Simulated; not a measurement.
# C(001) (Cmme bulk, slab 10 Å thick) with one adsorbed B in a 2 × 2 cell: simulated STM, part 3 of 4

Aim: relax C(001) (Cmme bulk, slab 10 Å thick) with one adsorbed B in a 2 × 2 cell, then simulate its STM images at several biases, and see how charge moves on adsorption.

DFT PBE+D3(BJ), scalar-relativistic, plane waves, PAW.

## Step 4: STM images

Tersoff–Hamann simulation (s-wave tip); biases are sample biases.

Images at several biases, each described by its contrast.

```csv
bias,set point (e/Å³),corrugation,brightest over
−2.00 V,4.8 × 10⁻⁶,35 pm,adsorbed B atom
−1.00 V,4.7 × 10⁻⁶,35 pm,adsorbed B atom
−0.50 V,4.7 × 10⁻⁶,35 pm,adsorbed B atom
−0.25 V,4.4 × 10⁻⁶,34 pm,adsorbed B atom
+0.25 V,3.6 × 10⁻⁶,54 pm,adsorbed B atom
+0.50 V,5.0 × 10⁻⁶,47 pm,adsorbed B atom
+1.00 V,5.4 × 10⁻⁶,46 pm,adsorbed B atom
+1.50 V,6.8 × 10⁻⁶,36 pm,adsorbed B atom
```

The slab has states at the Fermi level, though not all of them need reach the top face. Its work function (top face) is 4.57 eV.

Constant-current image at a set point of 1.3 × 10⁻⁵ e/Å³, bias −0.25 V (filled states), over one surface cell. Columns run along a, rows up along b; exposed atoms at B (0.87, 0.25), C (0.21, 0.92), C (0.54, 0.58), C (0.71, 0.42), C (0.21, 0.42), C (0.54, 0.08), C (0.04, 0.08), C (0.04, 0.58), C (0.71, 0.92).

Values in pm, 9 rows by 11 columns:
```
16.43  8.08  1.56  1.56  8.08 16.43 23.99 29.31 31.69 29.31 23.99
 6.85  4.00  2.97  5.23  8.74 12.78 16.19 18.13 17.38 14.62 10.78
 9.20  9.53  9.53  9.01  8.81  9.01  9.39  9.59  9.20  8.86  8.86
22.30 22.94 21.06 14.35  8.62  3.64  1.12  1.98  8.62 14.35 19.25
35.63 33.95 29.02 16.79  7.62  1.24  1.24  7.62 21.33 29.02 33.95
42.99 38.48 30.65 14.91  5.80  3.53  9.84 20.35 34.94 41.17 43.90
43.70 37.36 27.92 11.51  4.90  7.28 16.76 27.92 40.96 45.55 46.48
38.34 29.66 18.82  5.25  5.25 13.37 24.39 34.36 43.78 45.62 43.78
26.26 16.65  7.05  1.46  7.05 16.65 26.26 33.68 38.87 37.99 33.68
```

The brightest spots lie over the adsorbed B atom; the darkest points are over the top C atoms away from the adsorbate. The corrugation is 47 pm at a mean tip height of 3.5 Å.

Constant-current image at a set point of 1.2 × 10⁻⁶ e/Å³, bias +0.25 V (empty states), over one surface cell. Columns run along a, rows up along b; exposed atoms at B (0.87, 0.25), C (0.21, 0.92), C (0.54, 0.58), C (0.71, 0.42), C (0.21, 0.42), C (0.54, 0.08), C (0.04, 0.08), C (0.04, 0.58), C (0.71, 0.92).

Ten even steps from ' ' (0.00 pm) to '@' (41.00 pm):
```
--::....      ....::--====++**********++====
::....        ....::----====++++++++====----
                ....::::::--------::::::....
              ..........::::::::::..........
............................................
----------::::....                ....::::::
==========--::::..              ..::::----==
++++++++====--::....          ..::----====++
######****++--::....      ....::==++****####
%%%%####**++--::::........::::--++**####%%%%
@@%%%%##**++--::::....::::--==++##%%%%@@@@@@
@@%%%%##**++--::::::::::--==++**%%%%@@@@@@@@
@@%%%%##**++--::::::::--==++**##%%@@@@@@@@@@
%%%%##**++==::::::::--==++**##%%@@@@@@@@@@@@
%%##**++==--::::::::--==++**##%%@@@@@@@@@@%%
##**++==--::....::::--==++**##%%@@@@@@@@%%%%
++==--::::......::::--==++**####%%%%%%####**
==--::....    ....::--==++****########****++
```

The brightest spots lie over the adsorbed B atom; the darkest points are over the top C atoms away from the adsorbate. The corrugation is 41 pm at a mean tip height of 4.5 Å.

## Step 5: More from the same densities

Decay of the current with height.

Near 4 Å the plane average falls as exp(−2.24 z/Å), a factor of 9.4 per ångström, which gives an apparent barrier of 4.8 eV (0.952 eV Å² times the slope squared). The vacuum level lies 4.57 eV above zero bias. 

Shares of each window's states by atomic plane (%), top plane first:

```
  window (eV)  states  1 B  2 C8  3 C8  4 C8  5 C8
     -2 to -1    2.40    2     7    26    32    33
   -1 to -0.5    0.53    8    19    16    24    33
-0.5 to -0.25    0.31   28    53     9     7     4
  -0.25 to +0    0.60   39    50     3     3     5
  +0 to +0.25    0.57   37    46    11     4     1
+0.25 to +0.5    0.76   37    30    13    11     9
   +0.5 to +1    1.00    6    26    29    23    17
   +1 to +1.5    2.55    7    18    33    25    17
```

## Step 6: Slab and adsorbate together, for the difference

File input.yaml:

```yaml
crystal:
  lattice:
    - [4.91219188, 0.0, 0.0]
    - [-2.45609594, 4.25412364, 0.0]
    - [0.0, 0.0, 31.564915581]
  atoms:
    - { symbol: C, position: [0.29168973, 0.08337946, 0.3168074369] }
    - { symbol: C, position: [0.29168973, 0.58337946, 0.3168074369] }
    - { symbol: C, position: [0.79168973, 0.08337946, 0.3168074369] }
    - { symbol: C, position: [0.79168973, 0.58337946, 0.3168074369] }
    - { symbol: C, position: [0.45831027, 0.41662054, 0.3168074369] }
    - { symbol: C, position: [0.45831027, 0.91662054, 0.3168074369] }
    - { symbol: C, position: [0.95831027, 0.41662054, 0.3168074369] }
    - { symbol: C, position: [0.95831027, 0.91662054, 0.3168074369] }
    - { symbol: C, position: [0.04168973, 0.08337946, 0.4318607362] }
    - { symbol: C, position: [0.04168973, 0.58337946, 0.4318607362] }
    - { symbol: C, position: [0.54168973, 0.08337946, 0.4318607362] }
    - { symbol: C, position: [0.54168973, 0.58337946, 0.4318607362] }
    - { symbol: C, position: [0.20831027, 0.41662054, 0.4318607362] }
    - { symbol: C, position: [0.20831027, 0.91662054, 0.4318607362] }
    - { symbol: C, position: [0.70831027, 0.41662054, 0.4318607362] }
    - { symbol: C, position: [0.70831027, 0.91662054, 0.4318607362] }
    - { symbol: C, position: [0.2917117514, 0.0834235028, 0.5393698787] }
    - { symbol: C, position: [0.291694919, 0.5834000762, 0.5393935138] }
    - { symbol: C, position: [0.7916949638, 0.0833899275, 0.5393956953] }
    - { symbol: C, position: [0.7917051572, 0.5834000762, 0.5393935138] }
    - { symbol: C, position: [0.4582882486, 0.4165764972, 0.5393698787] }
    - { symbol: C, position: [0.458305081, 0.9165999238, 0.5393935138] }
    - { symbol: C, position: [0.9583050362, 0.4166100725, 0.5393956953] }
    - { symbol: C, position: [0.9582948428, 0.9165999238, 0.5393935138] }
    - { symbol: C, position: [0.0422825724, 0.0828677902, 0.6471075538] }
    - { symbol: C, position: [0.0424671003, 0.5849342006, 0.6470580024] }
    - { symbol: C, position: [0.5405852178, 0.0828677902, 0.6471075538] }
    - { symbol: C, position: [0.5417563683, 0.5835127366, 0.6472201834] }
    - { symbol: C, position: [0.2094147822, 0.4171322098, 0.6471075538] }
    - { symbol: C, position: [0.2082436317, 0.9164872634, 0.6472201834] }
    - { symbol: C, position: [0.7077174276, 0.4171322098, 0.6471075538] }
    - { symbol: C, position: [0.7075328997, 0.9150657994, 0.6470580024] }
    - { symbol: B, position: [0.875, 0.25, 0.7038091748] }
basis:
  ecutwfc: 600.0
  fft_grid_basis: typed
kpoints:
  mp_grid: { grid: [6, 6, 1] }
hamiltonian:
  xc: pbe
  dispersion: d3bj
  pseudopotentials: { kind: paw }
scf:
  occupations: { method: gaussian, width: 0.1 }
output:
  forces: true
  eigenvalues: true
  write_density: true
  volumetric_format: npy
  bader: true
efield:
  axis: 3
  dipole_correction: true
  ramp_width: 0.04
checkpoint:
  read: start.run
  write: ck
  compress: false
  write_wavefunctions: false
  write_every: 100000
```

The run is started by

```
$ dft run input.yaml --threads 4 --pin off --max-ram 8847MiB --backend cpu --events-out ev --progress --plain --runs-dir out
```

Output:

```text
Warning: checkpoint.read: spin treatment differs: saved collinear, current unpolarized; the saved charge density seeds this run and the saved magnetisation is not carried: this deck is unpolarised; the saved density holds an absolute magnetisation of 1.9e-5 μB; saved orbitals and DFT+U occupations are not carried; the saved PAW projector densities are carried summed over spin
Warning: RAYON_NUM_THREADS=4 ignored (pool sized by the plan → 4); use --threads N
Engine: dft, aarch64-unknown-linux-gnu
Pseudopotentials: kind: paw
Pseudopotential: C, paw, valence charge 4, recommended cutoff 420 eV (normal), C.paw
Pseudopotential: B, paw, valence charge 3, recommended cutoff 420 eV (normal), B.paw
Functional definition: PBE
  parameter kappa = 0.804
  parameter beta = 0.06672455060314922
  exchange = pbe_x(kappa = kappa, mu = beta*pi^2/3)
  correlation = pbe_c(beta = beta)
Crystal: 33 atoms, lattice volume = 659.614 Å³
Basis set: ecut = 600 eV, 21919 PW (Γ), exchange–correlation on 80×80×512 points (8 copies of the dense FFT grid, shifted against one another)
Bands: 99, of which v1, the nominal top of the filled ones, is band 66 counted from 1 (65 counted from 0)
Symmetry: 4 space group operations
Space group: Cmm2 (ITA 35), of the structure as read, at distance tolerance 8.7e-5 Å
k-points: 13 of 36
Non-local potential: C, projectors of the file, l = 0: 2, l = 1: 2, l = 2: 1
Non-local potential: B, projectors of the file, l = 0: 2, l = 1: 2, l = 2: 1
PAW form: soft (Blöchl's): semilocal exchange-correlation on the pseudo side does not see the compensation charge
PAW one-centre angular grid: C, 110 points (default); XC on 64 Gauss nodes
PAW one-centre angular grid: B, 110 points (default); XC on 64 Gauss nodes
Initial density: read from a saved state, or passed on in memory by an earlier SCF of this step, an earlier step, the calling program or the single point that the run made first
Initial wavefunctions: pseudopotential atomic-orbital guess
Functional: x = pbe(κ = 0.804, μ = 0.2195149727645171), c = pbe(β = 0.06672455060314922)
iter 1 solved again at ethr=5.54e-7 eV; its pass at ethr=3.10e-3 eV (dr2=7.26e-4 eV) is discarded
SCF iter   1: F=—  HF=-8184.828923 eV  |F-HF|=—  |Δ(HF+E_count)|=         —  Δρ=1.95e-6  dr2=7.30e-9  ethr=5.54e-7  p=-0.035 e·Å  D=-9.47e-3 V/Å  ΔV_dip=0.30 eV  dr2_dipole=9.72e-11  V_vac-E_F(+/−)=4.53/4.23 eV  ⟨swp⟩=9.7  Hψ=14666  notcnv=0  defer=8
efield: sawtooth ramp at fractional position 0.9800 (handed on by an earlier solve), width 0.0400; the density the first Hamiltonian is built on has a dipole p = -0.035 e·Å; the dipole correction subtracts the counter field D = -9.47e-3 V/Å, which shifts the + side's vacuum level by +0.30 eV against the − side's; the planar-averaged density in the ramp window peaks in size at 1.6e-8 e/Å³
eigensolver tolerance schedule: the retry pair's looser diagonalisation over-reported the residual by 99442.73 of it (diagonalisation noise at an unbounded share of the residual, at the tolerance the schedule requests for it); recorded, not acted on — ethr = c·dr2/N_el stays at c = 1.0e-1
preconditioner: auto → LDOS  [metal: Δε(μ)=0.076 eV  Ē_g=14.583 eV  σ=0.100 eV  W_gap=0.38  n_scr=110 (ndim 8)  ℏωp=16.5 eV  f_vac=0.532  D(μ)=3.97/eV (n_scr^D=10)  β→1.0]
SCF iter   2: F=—  HF=-8184.829410 eV  |F-HF|=—  |Δ(HF+E_count)|=   4.88e-4  Δρ=1.99e-6  dr2=9.15e-9  ethr=5.57e-12  p=-0.035 e·Å  D=-9.47e-3 V/Å  ΔV_dip=0.30 eV  dr2_dipole=1.34e-12  V_vac-E_F(+/−)=4.53/4.23 eV  ⟨swp⟩=28.7  Hψ=9781  notcnv=0
SCF iter   3: F=-8184.829410 eV  HF=-8184.829410 eV  |F-HF|=5.04e-10  |Δ(HF+E_count)|=   3.36e-9  Δρ=1.01e-6  dr2=1.88e-9  ethr=5.57e-12  p=-0.035 e·Å  D=-9.47e-3 V/Å  ΔV_dip=0.30 eV  dr2_dipole=3.76e-11  V_vac-E_F(+/−)=4.53/4.23 eV  ⟨swp⟩=6.6  Hψ=4751  notcnv=0
SCF 1 converged in 3 iterations: F = -8184.829410 eV  dr2 = 1.88e-9
SCF converged after 3 iterations
Free energy (F): -8184.829410 eV
Harris-Foulkes:  -8184.829410 eV  (|F-HF|=5.04e-10)
Internal energy: -8184.809571 eV  (E = F + TS)
E sigma→0 (E₀):  -8184.819490 eV
Entropy (-TS):   -0.019840 eV (-0.601 meV/atom)
Fermi energy:    0.771261 eV
Dipole field:    D = -0.009474 V/Å  (p = -0.034535 e·Å, saw-weighted, corrected)
Work function:   Φ+ = 4.5290 eV   Φ− = 4.2300 eV
Levels:          The Fermi level and band energies are counted from a zero that moves with the ramp; work functions are not
--- Per-component energies (eV) ---
  E_band       = -1116.811086
  E_kinetic    = 2954.987022
  E_local      = -128775.842770  (includes V_loc(G=0)·N_el)
  E_nonlocal   = 894.868309
  E_hartree    = 62984.935512
  E_xc         = -1567.029129
  E_vxc        = -1938.349160  (∫ρ·V_xc dr)
  E_paw        = -3258.771618  (= ΣΔE_a)
  E_vpaw       = -221.906495  (= ΣTr[D̂ρ^β])
  E_aug_tail   = 0.000044  (compensation charges beyond the density's cutoff)
  E_efield     = 0.000164  (sawtooth field / dipole correction)
  E_vefield    = -0.437122  (∫n·V_field dr)
  E_ewald      = 58586.519939
  E_disp       = -4.477042  (pairwise vdW)
  E_smearing   = -0.019840  (= −TS)
  E_closure    = 0.000000  (closes the sum)
  Σ components = -8184.829410   (vs F -8184.829410, Δ=0.00e0)
--- Forces (eV/Å), atoms counted from 1 ---
  atom   1  C      0.00000000    -0.02877820     0.02309302
  atom   2  C     -0.00000330    -0.02877966     0.02309003
  atom   3  C      0.00000000    -0.02877872     0.02308630
  atom   4  C      0.00000330    -0.02877966     0.02309003
  atom   5  C      0.00000000     0.02877820     0.02309302
  atom   6  C      0.00000330     0.02877966     0.02309003
  atom   7  C      0.00000000     0.02877872     0.02308630
  atom   8  C     -0.00000330     0.02877966     0.02309003
  atom   9  C     -0.00005607    -0.01684857    -0.02077445
  atom  10  C      0.00000000    -0.01703265    -0.02083365
  atom  11  C      0.00005607    -0.01684857    -0.02077445
  atom  12  C      0.00000000    -0.01696174    -0.02059390
  atom  13  C     -0.00005607     0.01684857    -0.02077445
  atom  14  C      0.00000000     0.01696174    -0.02059390
  atom  15  C      0.00005607     0.01684857    -0.02077445
  atom  16  C      0.00000000     0.01703265    -0.02083365
  atom  17  C      0.00000000     0.01119312     0.00162745
  atom  18  C      0.00129288     0.00912598     0.00307107
  atom  19  C      0.00000000     0.00750460    -0.00212143
  atom  20  C     -0.00129288     0.00912598     0.00307107
  atom  21  C      0.00000000    -0.01119312     0.00162745
  atom  22  C     -0.00129288    -0.00912598     0.00307107
  atom  23  C      0.00000000    -0.00750460    -0.00212143
  atom  24  C      0.00129288    -0.00912598     0.00307107
  atom  25  C     -0.00438821    -0.01170336    -0.00104466
  atom  26  C      0.00000000    -0.01301762    -0.00744236
  atom  27  C      0.00438821    -0.01170336    -0.00104466
  atom  28  C      0.00000000    -0.01430639    -0.00498872
  atom  29  C     -0.00438821     0.01170336    -0.00104466
  atom  30  C      0.00000000     0.01430639    -0.00498872
  atom  31  C      0.00438821     0.01170336    -0.00104466
  atom  32  C      0.00000000     0.01301762    -0.00744236
  atom  33  B      0.00000000     0.00000000    -0.00102125
  max |Σ_I F_I| component: 1.45e-7 eV/Å
--- Band table (eV; the first three rows and the last of 13) ---
  k-point 0: bands = ["-19.7761", "-18.9708", "-18.8586", "-18.7908", "-14.5027", "-14.5017", "-14.2033", "-13.7241", "-13.6551", "-13.6379", "-13.6232", "-13.5673", "-13.5673", "-13.5601", "-13.5416", "-13.5416", "-13.5109", "-13.3332", "-13.3183", "-12.6503", "-12.6249", "-12.6231", "-12.5654", "-12.5588", "-12.5587", "-12.5371", "-12.5371", "-12.5252", "-8.6005", "-7.4691", "-6.9378", "-6.5258", "-6.5159", "-6.5036", "-6.3735", "-5.7675", "-5.7674", "-5.7637", "-5.7053", "-5.7053", "-5.7002", "-5.6842", "-5.6842", "-5.6780", "-3.2163", "-3.1981", "-3.1619", "-3.0868", "-3.0354", "-2.3489", "-2.3327", "-2.2972", "-2.2859", "-2.2731", "-2.2653", "-2.2521", "-1.9872", "-1.7785", "-1.7768", "-1.6776", "-1.6773", "-1.6183", "-1.6183", "-1.6120", "-1.2235", "0.5566", "1.4062", "1.5350", "2.0096", "2.3365", "2.3791", "2.4367", "2.4840", "2.4852", "2.4909", "2.4954", "2.8801", "3.1314", "3.1722", "4.2286", "4.4031", "5.1373", "5.2624", "5.7271", "6.0396", "6.7694", "6.9627", "7.3289", "7.3336", "7.7317", "8.0333", "8.1168", "8.1718", "8.1732", "8.2437", "8.2437", "8.2502", "8.2711", "8.2711"]
  k-point 1: bands = ["-19.6112", "-18.8051", "-18.6936", "-18.6265", "-15.7473", "-14.9465", "-14.8745", "-14.8492", "-14.7974", "-14.7680", "-14.0608", "-14.0605", "-13.9725", "-13.9724", "-13.9295", "-13.9295", "-12.8421", "-12.6803", "-11.9624", "-11.9623", "-11.8813", "-11.8798", "-11.8756", "-11.8421", "-11.8420", "-11.1148", "-11.0323", "-10.9949", "-8.4227", "-7.2728", "-7.0231", "-7.0099", "-6.7403", "-6.3387", "-6.2563", "-6.2562", "-6.1914", "-6.1914", "-6.1812", "-6.1688", "-6.1688", "-5.5990", "-5.5356", "-5.5135", "-4.2064", "-3.7355", "-3.4199", "-3.2633", "-3.0173", "-3.0027", "-2.9393", "-2.9183", "-2.7658", "-2.6768", "-2.6166", "-2.5955", "-2.4468", "-2.4027", "-2.0302", "-2.0261", "-1.9966", "-1.7584", "-1.7503", "-1.5541", "-1.5510", "0.8855", "1.7639", "2.3108", "2.4976", "2.5275", "2.6961", "2.7011", "2.8576", "2.9142", "2.9740", "3.1576", "3.1630", "3.5355", "3.9138", "4.4333", "4.5508", "5.3691", "5.4894", "5.8953", "6.3031", "6.9878", "7.2040", "7.5419", "8.0753", "8.1684", "8.2005", "8.2788", "8.3302", "8.4096", "8.4291", "8.8858", "8.9023", "8.9166", "8.9794"]
  k-point 2: bands = ["-19.1205", "-18.3096", "-18.2001", "-18.1352", "-17.1493", "-16.3588", "-16.2569", "-16.2000", "-15.2840", "-15.2286", "-14.4880", "-14.4878", "-14.3952", "-14.3952", "-14.3476", "-14.3476", "-11.6046", "-11.4980", "-10.7773", "-10.7769", "-10.6953", "-10.6952", "-10.6586", "-10.6586", "-9.7648", "-8.9920", "-8.9152", "-8.8834", "-8.3113", "-8.1833", "-7.8007", "-7.4145", "-7.4143", "-7.3445", "-7.3445", "-7.3182", "-7.3182", "-6.6824", "-6.1658", "-5.8578", "-5.6511", "-5.5000", "-5.2983", "-5.1192", "-5.0562", "-5.0342", "-4.6517", "-4.5854", "-4.5625", "-4.3993", "-4.2135", "-3.9275", "-3.4821", "-3.4620", "-3.4564", "-3.4206", "-3.3991", "-3.1493", "-2.3351", "-2.3039", "-2.0502", "-1.9360", "-1.8686", "-1.5905", "-1.5697", "1.2417", "2.2650", "2.7078", "2.9064", "3.0034", "3.0680", "3.2857", "3.3136", "3.5690", "3.6108", "3.8039", "4.9936", "5.1404", "5.4312", "5.7069", "5.9791", "6.0067", "6.1390", "6.4406", "6.9710", "7.4601", "7.6638", "7.7601", "7.9469", "8.2141", "8.4116", "8.4493", "8.4775", "8.6022", "8.7564", "8.8544", "9.0755", "9.0999", "9.1417"]
  k-point 12: bands = ["-18.6409", "-17.8172", "-17.7097", "-17.6473", "-17.6234", "-16.8413", "-16.7378", "-16.6793", "-16.6451", "-15.8825", "-15.7829", "-15.7283", "-13.9572", "-13.1976", "-13.1074", "-13.0628", "-12.0990", "-11.3195", "-11.2448", "-11.2145", "-9.8692", "-9.6083", "-9.0447", "-8.9749", "-8.9484", "-8.8399", "-8.7694", "-8.7424", "-8.6134", "-7.8521", "-7.7801", "-7.7519", "-7.7222", "-7.3413", "-6.8289", "-6.7631", "-6.7396", "-6.5010", "-6.1522", "-6.0331", "-5.8686", "-5.7572", "-5.6892", "-5.6639", "-5.5472", "-5.2803", "-5.2166", "-5.1946", "-5.1548", "-5.0464", "-4.9331", "-4.6833", "-4.4295", "-4.3868", "-4.3230", "-4.3013", "-3.9466", "-3.8116", "-3.3644", "-2.9051", "-2.2695", "-1.7059", "-0.9853", "-0.6067", "-0.2360", "0.5933", "1.9047", "2.0365", "2.1222", "2.4020", "2.8168", "3.3317", "4.4938", "5.0748", "5.2129", "5.3120", "5.7914", "5.8627", "6.5309", "6.6341", "6.7226", "6.7660", "6.8967", "7.0545", "7.1232", "7.5809", "7.6955", "7.9365", "8.0502", "8.1029", "8.2852", "8.3695", "8.4172", "8.6619", "8.7037", "8.7340", "8.8965", "8.9328", "9.0765"]
--- Bader charges: 33 sites ---
  site symbol  charge [e]  shift [e]
     0      C     -0.0001     0.0000
     1      C     -0.0001     0.0000
     2      C     -0.0001     0.0000
     3      C     -0.0001     0.0000
     4      C     -0.0001     0.0000
     5      C     -0.0001     0.0000
     6      C     -0.0001     0.0000
     7      C     -0.0001     0.0000
     8      C     -0.0004     0.0000
     9      C     -0.0004     0.0000
    10      C     -0.0004     0.0000
    11      C     -0.0003     0.0000
    12      C     -0.0004     0.0000
    13      C     -0.0003     0.0000
    14      C     -0.0004     0.0000
    15      C     -0.0004     0.0000
    16      C     -0.0043     0.0000
    17      C     -0.0048     0.0000
    18      C     -0.0056     0.0000
    19      C     -0.0048     0.0000
    20      C     -0.0043     0.0000
    21      C     -0.0048     0.0000
    22      C     -0.0056     0.0000
    23      C     -0.0048     0.0000
    24      C     -0.0437     0.0022
    25      C     -0.0425     0.0023
    26      C     -0.0437     0.0022
    27      C      0.0307     0.0069
    28      C     -0.0437     0.0022
    29      C      0.0307     0.0069
    30      C     -0.0437     0.0022
    31      C     -0.0425     0.0023
    32      B      0.2408     0.0005
  estimated error of the sums over rays = 2.8e-4 e
```

It took 2.4 min on 4 threads of Arm Neoverse V1, shared host; peak memory 2.6 GiB.

From the log: work function 4.53 eV (top face), 4.23 eV (bottom face); dipole along +c -0.035 e·Å per cell.

(Continued in part 4 of 4.)
